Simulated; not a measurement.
# Al2Cl4F2: single points with varied inputs

Aim: run Al2Cl4F2 under a spread of inputs, and see what each costs and gives.

Method: the settings change from run to run; program: unnamed code, Gaussian basis.

## 1. The relaxed structure

The geometry comes from an earlier relaxation with PBE0-D4 in a triple-zeta def2 set; it is a stationary point, not always the lowest conformer.

SMILES `[F][Al@-]1([Cl])[Cl+][Al@-]([F])([Cl])[Cl+]1`, 8 atoms, charge 0, spin multiplicity 1.

Atoms are counted from 1 here; the program's logs count them from 0.

Bond lengths: F1–Al2 1.635 Å, Al2–Cl3 2.070 Å, Al2–Cl4 2.259 Å, Al2–Cl8 2.259 Å, Cl4–Al5 2.259 Å, Al5–F6 1.635 Å, Al5–Cl7 2.070 Å, Al5–Cl8 2.259 Å. Angles: F1–Al2–Cl3 122.0°, F1–Al2–Cl4 108.1°, F1–Al2–Cl8 108.0°, Cl3–Al2–Cl4 111.3°, Cl3–Al2–Cl8 111.3°, Cl4–Al2–Cl8 92.0°, Al2–Cl4–Al5 88.0°, Cl4–Al5–F6 108.1°, Cl4–Al5–Cl7 111.3°, Cl4–Al5–Cl8 92.0°, F6–Al5–Cl7 122.0°, F6–Al5–Cl8 108.0°, Cl7–Al5–Cl8 111.3°, Al2–Cl8–Al5 88.0°.

## 2. SVWN5/cc-pVTZ

Options: unrestricted orbitals, a point charge of -1.00 e beside it.

in.yaml reads:

```yaml
crystal:
  periodic: [false, false, false]
  atoms:
    - {symbol: F, position_ang: [2.432495, -0.835637, 0.893944]}
    - {symbol: Al, position_ang: [0.876237, -1.186274, 0.534448]}
    - {symbol: Cl, position_ang: [0.098395, -3.089937, 0.771620]}
    - {symbol: Cl, position_ang: [0.430815, -0.368241, -1.523099]}
    - {symbol: Al, position_ang: [-0.876481, 1.186180, -0.535184]}
    - {symbol: F, position_ang: [-2.434251, 0.841559, -0.893920]}
    - {symbol: Cl, position_ang: [-0.092032, 3.087444, -0.769813]}
    - {symbol: Cl, position_ang: [-0.435178, 0.364897, 1.522003]}
basis:
  gaussian: {orbitals: cc-pVTZ, point_charges: [{charge: -1.00, position_ang: [5.408, 0.278, -0.773]}]}
magnetization: {spin_polarized: true, initial_magnetization: 0}
hamiltonian: {xc: {name: SVWN5}}
```

On the command line:

```
$ dft run in.yaml --threads 4 --pin off --events-out ev --progress --plain --max-ram 11315MiB
```

What it wrote:

```text
Functional definition: SVWN5
  name "SVWN5"
  cite "Dirac, Proc. Camb. Phil. Soc. 26, 376 (1930) doi:10.1017/S0305004100016108"
  cite "Slater, Phys. Rev. 81, 385 (1951) doi:10.1103/PhysRev.81.385"
  cite "Vosko, Wilk & Nusair, Can. J. Phys. 58, 1200 (1980) doi:10.1139/p80-159"
  exchange = slater_x
  correlation = vwn5_c
1930 factors; their error is unknown
mean field evaluation 1: about -68478.8660 eV, gradient 4.2e1 eV
mean field evaluation 2: about -68450.0460 eV, gradient 1.1e2 eV
mean field evaluation 4: about -68484.1947 eV, gradient 3.9e0 eV
mean field evaluation 8: about -68484.2457 eV, gradient 2.3e-1 eV
mean field evaluation 16: about -68484.1806 eV, gradient 1.5e-4 eV
mean field -68484.18055757 eV, -2516.7472152458 hartree, gradient 3.5e-5 eV, S^2 0.000000; 0 other end points of the search recorded, 0 dependent functions left out
reference -68484.18060891 eV, -2516.7472171327 hartree; 56, 56 occupied and 208, 208 virtual orbitals, 1930 factors
Total energy: -68484.18060891 eV, -2516.7472171327 hartree
```

Run time: 4.3 s. Hardware: 4 threads of Arm Neoverse V1, shared host; peak memory 0.57 GiB.

⟨S²⟩ 0.000.

## 3. PBE0/cc-pVTZ

Options: D4 dispersion, the search for lower states set to light.

in.yaml: that of step 2 with these lines changed.

```diff
@@ -12,4 +12,5 @@
 basis:
-  gaussian: {orbitals: cc-pVTZ, point_charges: [{charge: -1.00, position_ang: [5.408, 0.278, -0.773]}]}
-magnetization: {spin_polarized: true, initial_magnetization: 0}
-hamiltonian: {xc: {name: SVWN5}}
+  gaussian: {orbitals: cc-pVTZ}
+hamiltonian: {xc: {name: PBE0}, dispersion: d4}
+scf: {lower_state_search: light}
+output: {forces: true}
```

The command is unchanged.

What it wrote:

```text
Functional definition: PBE0
  name "PBE0"
  cite "Adamo & Barone, J. Chem. Phys. 110, 6158 (1999) doi:10.1063/1.478522"
  cite "Perdew, Burke & Ernzerhof, Phys. Rev. Lett. 77, 3865 (1996) doi:10.1103/PhysRevLett.77.3865"
  parent pbe
  parameter a = 0.25
  parameter kappa = 0.804
  parameter beta = 0.06672455060314922
  exchange = (1 - a)*pbe_x(kappa = kappa, mu = beta*pi^2/3) + a*exact_x
  correlation = pbe_c(beta = beta)
2058 factors; their error is unknown
mean field evaluation 1: about -68703.4301 eV, gradient 5.5e1 eV
mean field evaluation 2: about -68695.5296 eV, gradient 9.5e1 eV
mean field evaluation 4: about -68708.0212 eV, gradient 1.7e0 eV
mean field evaluation 8: about -68708.0292 eV, gradient 3.1e-2 eV
mean field evaluation 16: about -68708.3645 eV, gradient 4.3e-5 eV
mean field -68708.36445470 eV, -2524.9858215082 hartree, gradient 4.3e-5 eV, S^2 0.000000; 0 other end points of the search recorded, 0 dependent functions left out
the calculation of the forces begins
reference -68708.36449549 eV, -2524.9858230072 hartree; 56, 56 occupied and 208, 208 virtual orbitals, 2058 factors
Total energy: -68708.69983688 eV, -2524.9981465757 hartree
Atom 0 at     2.432495    -0.835637     0.893944 Å, force     0.359273     0.087966     0.079491 eV/Å
Atom 1 at     0.876237    -1.186274     0.534448 Å, force    -0.252435    -0.046557    -0.057871 eV/Å
Atom 2 at     0.098395    -3.089937     0.771620 Å, force    -0.052936    -0.114749     0.011898 eV/Å
Atom 3 at     0.430815    -0.368241    -1.523099 Å, force     0.022331    -0.018721    -0.078171 eV/Å
Atom 4 at    -0.876481     1.186180    -0.535184 Å, force     0.251003     0.046256     0.062878 eV/Å
Atom 5 at    -2.434251     0.841559    -0.893920 Å, force    -0.358758    -0.087363    -0.082476 eV/Å
Atom 6 at    -0.092032     3.087444    -0.769813 Å, force     0.053396     0.114477    -0.013033 eV/Å
Atom 7 at    -0.435178     0.364897     1.522003 Å, force    -0.021874     0.018691     0.077285 eV/Å
Dipole moment:    -0.000566    -0.001229    -0.001204 e Å
```

Run time: 13 s. Hardware: 4 threads of Arm Neoverse V1, shared host; peak memory 1.3 GiB.

Largest force 0.378 eV/Å, dipole 0.01 D.

## 4. wB97/def2-SVP

This run has multiplicity 3, atoms shaken by 0.08 Å, a grid of angular degree 47.

in.yaml reads:

```yaml
crystal:
  periodic: [false, false, false]
  atoms:
    - {symbol: F, position_ang: [2.395671, -0.976213, 0.895141]}
    - {symbol: Al, position_ang: [0.783558, -1.203133, 0.501982]}
    - {symbol: Cl, position_ang: [0.139324, -2.933297, 0.755988]}
    - {symbol: Cl, position_ang: [0.441696, -0.150368, -1.537372]}
    - {symbol: Al, position_ang: [-0.895014, 1.161128, -0.425814]}
    - {symbol: F, position_ang: [-2.557691, 0.950437, -0.824543]}
    - {symbol: Cl, position_ang: [-0.196168, 3.045887, -0.792545]}
    - {symbol: Cl, position_ang: [-0.403959, 0.323256, 1.561464]}
basis:
  gaussian: {orbitals: def2-SVP, final_grid: {core_spheres: 20, valence_spheres: 16, degree: 47}}
magnetization: {spin_polarized: true, initial_magnetization: 2}
hamiltonian: {xc: {name: wB97}}
output: {forces: true}
```

Same command.

What it wrote:

```text
Functional definition: wB97
  name "wB97"
  cite "Chai & Head-Gordon, J. Chem. Phys. 128, 084106 (2008) doi:10.1063/1.2834918"
  cite "Becke, J. Chem. Phys. 107, 8554 (1997) doi:10.1063/1.475007"
  parameter omega = 0.4/bohr
  parameter cx1 = 1.13116
  parameter cx2 = -2.74915
  parameter cx3 = 12.0900
  parameter cx4 = -5.71642
  parameter css1 = -2.55352
  parameter css2 = 11.8926
  parameter css3 = -26.9452
  parameter css4 = 17.0927
  parameter cos1 = 3.99051
  parameter cos2 = -17.0066
  parameter cos3 = 1.07292
  parameter cos4 = 8.88211
  # The coefficients of nought are those of the uniform gas.
  exchange = spin_sum(e_x_unif_sr(omega)*poly(b97_u_x, 1, cx1, cx2, cx3, cx4)) + exact_x_lr(omega)
  correlation = spin_sum(e_c_pw_same_spin*poly(b97_u_same, 1, css1, css2, css3, css4))
      + integral(e_c_pw_opposite_spin*poly(b97_u_opposite, 1, cos1, cos2, cos3, cos4))
1462 factors; their error is unknown
438 factors; integrals over basis functions are off by at most 1.3e-5 eV
mean field evaluation 1: about -68690.5784 eV, gradient 3.7e1 eV
mean field evaluation 2: about -68680.6023 eV, gradient 6.7e1 eV
mean field evaluation 4: about -68696.1678 eV, gradient 3.2e0 eV
mean field evaluation 8: about -68696.6476 eV, gradient 1.1e0 eV
mean field evaluation 16: about -68696.8637 eV, gradient 8.5e-2 eV
mean field evaluation 32: about -68696.7764 eV, gradient 2.3e-5 eV
mean field -68696.77640459 eV, -2524.5599685213 hartree, gradient 5.5e-6 eV, S^2 2.005126; 6 other end points of the search recorded, 0 dependent functions left out
the calculation of the forces begins
reference -68696.77639868 eV, -2524.5599683042 hartree; 57, 55 occupied and 79, 81 virtual orbitals, 1462 factors
Total energy: -68696.77639868 eV, -2524.5599683042 hartree
Atom 0 at     2.395671    -0.976213     0.895141 Å, force    -0.174681     0.221191    -0.350151 eV/Å
Atom 1 at     0.783558    -1.203133     0.501982 Å, force     2.976348     5.350462    -0.011229 eV/Å
Atom 2 at     0.139324    -2.933297     0.755988 Å, force    -2.419422    -5.953436     0.469560 eV/Å
Atom 3 at     0.441696    -0.150368    -1.537372 Å, force     0.996202    -1.162175    -0.829071 eV/Å
Atom 4 at    -0.895014     1.161128    -0.425814 Å, force    -5.020618    -2.923132     1.294273 eV/Å
Atom 5 at    -2.557691     0.950437    -0.824543 Å, force     0.567108    -0.172850    -0.582214 eV/Å
Atom 6 at    -0.196168     3.045887    -0.792545 Å, force     2.437539     6.319513    -2.251133 eV/Å
Atom 7 at    -0.403959     0.323256     1.561464 Å, force     0.637525    -1.679573     2.259964 eV/Å
Dipole moment:     0.268955     0.696168    -0.495092 e Å
```

It took 36 s on 4 threads of Arm Neoverse V1, shared host; peak memory 0.8 GiB.

Largest force 7.138 eV/Å, dipole 4.30 D, ⟨S²⟩ 2.005.

## 5. wB97M-V/cc-pVTZ

Options: atoms shaken by 0.03 Å, high accuracy.

in.yaml reads:

```yaml
crystal:
  periodic: [false, false, false]
  atoms:
    - {symbol: F, position_ang: [2.460905, -0.900611, 0.913018]}
    - {symbol: Al, position_ang: [0.853774, -1.193724, 0.552645]}
    - {symbol: Cl, position_ang: [0.058884, -3.070165, 0.738177]}
    - {symbol: Cl, position_ang: [0.446385, -0.319506, -1.480414]}
    - {symbol: Al, position_ang: [-0.859963, 1.195799, -0.599385]}
    - {symbol: F, position_ang: [-2.433367, 0.863869, -0.879820]}
    - {symbol: Cl, position_ang: [-0.134942, 3.056686, -0.796022]}
    - {symbol: Cl, position_ang: [-0.453074, 0.302379, 1.567639]}
basis:
  gaussian: {orbitals: cc-pVTZ}
hamiltonian: {xc: {name: wB97M-V}}
accuracy: high
output: {forces: true}
```

Launched as before.

What it wrote:

```text
Functional definition: wB97M-V
  name "wB97M-V"
  cite "Mardirossian & Head-Gordon, J. Chem. Phys. 144, 214110 (2016) doi:10.1063/1.4952647"
  cite "Becke, J. Chem. Phys. 107, 8554 (1997) doi:10.1063/1.475007"
  cite "Vydrov & Van Voorhis, J. Chem. Phys. 133, 244103 (2010) doi:10.1063/1.3521275"
  # Of w^i u^j: cxij and so on, Table III.
  parameter omega = 0.3/bohr
  parameter cx = 0.15
  parameter cx01 = 1.007
  parameter cx10 = 0.259
  parameter css00 = 0.443
  parameter css04 = -1.437
  parameter css10 = -4.535
  parameter css20 = -3.390
  parameter css43 = 4.278
  parameter cos00 = 1.000
  parameter cos10 = 1.358
  parameter cos20 = 2.924
  parameter cos21 = -8.812
  parameter cos60 = -1.390
  parameter cos61 = 9.142
  parameter b = 6.0
  parameter c = 0.01
  gx(w, u) = 1 - cx + cx01*u + cx10*w
  gss(w, u) = css00 + css04*u^4 + css10*w + css20*w^2 + css43*w^4*u^3
  gos(w, u) = cos00 + cos10*w + (cos20 + cos21*u)*w^2 + (cos60 + cos61*u)*w^6
  exchange = spin_sum(e_x_unif_sr(omega)*gx(b97_w, b97_u_x)) + cx*exact_x_sr(omega) + exact_x_lr(omega)
  correlation = spin_sum(e_c_pw_mod_same_spin*gss(b97_w, b97_u_same))
      + integral(e_c_pw_mod_opposite_spin*gos(b97_w_opposite, b97_u_opposite)) + vv10(b, c)
4418 factors; integrals over basis functions are off by at most 8.3e-9 eV
646 factors; integrals over basis functions are off by at most 1.7e-9 eV
mean field evaluation 1: about -68727.1154 eV, gradient 5.4e1 eV
mean field evaluation 2: about -68726.1187 eV, gradient 6.8e1 eV
mean field evaluation 4: about -68731.9948 eV, gradient 1.8e0 eV
mean field evaluation 8: about -68732.1456 eV, gradient 2.7e-1 eV
mean field evaluation 16: about -68732.1457 eV, gradient 9.0e-5 eV
mean field -68732.14570414 eV, -2525.8597663056 hartree, gradient 6.0e-8 eV, S^2 0.000000; 0 other end points of the search recorded, 0 dependent functions left out
the calculation of the forces begins
reference -68732.14571052 eV, -2525.8597665401 hartree; 56, 56 occupied and 208, 208 virtual orbitals, 4418 factors
Total energy: -68732.14571052 eV, -2525.8597665401 hartree
Atom 0 at     2.460905    -0.900611     0.913018 Å, force    -0.565944    -0.047076    -0.178685 eV/Å
Atom 1 at     0.853774    -1.193724     0.552645 Å, force     0.879084     0.408292     0.480227 eV/Å
Atom 2 at     0.058884    -3.070165     0.738177 Å, force    -0.238728    -0.648162    -0.000831 eV/Å
Atom 3 at     0.446385    -0.319506    -1.480414 Å, force     0.369442    -0.387344    -0.687123 eV/Å
Atom 4 at    -0.859963     1.195799    -0.599385 Å, force    -0.378662    -0.834982     1.018630 eV/Å
Atom 5 at    -2.433367     0.863869    -0.879820 Å, force    -0.541138    -0.196436    -0.154316 eV/Å
Atom 6 at    -0.134942     3.056686    -0.796022 Å, force     0.572782     1.356522    -0.120360 eV/Å
Atom 7 at    -0.453074     0.302379     1.567639 Å, force    -0.096837     0.349185    -0.357543 eV/Å
Dipole moment:    -0.008942     0.078332    -0.140550 e Å
```

Run time: 2.5 min. Hardware: 4 threads of Arm Neoverse V1, shared host; peak memory 3.1 GiB.

Largest force 1.477 eV/Å, dipole 0.77 D.

(Part 1 of 2 ends here.)
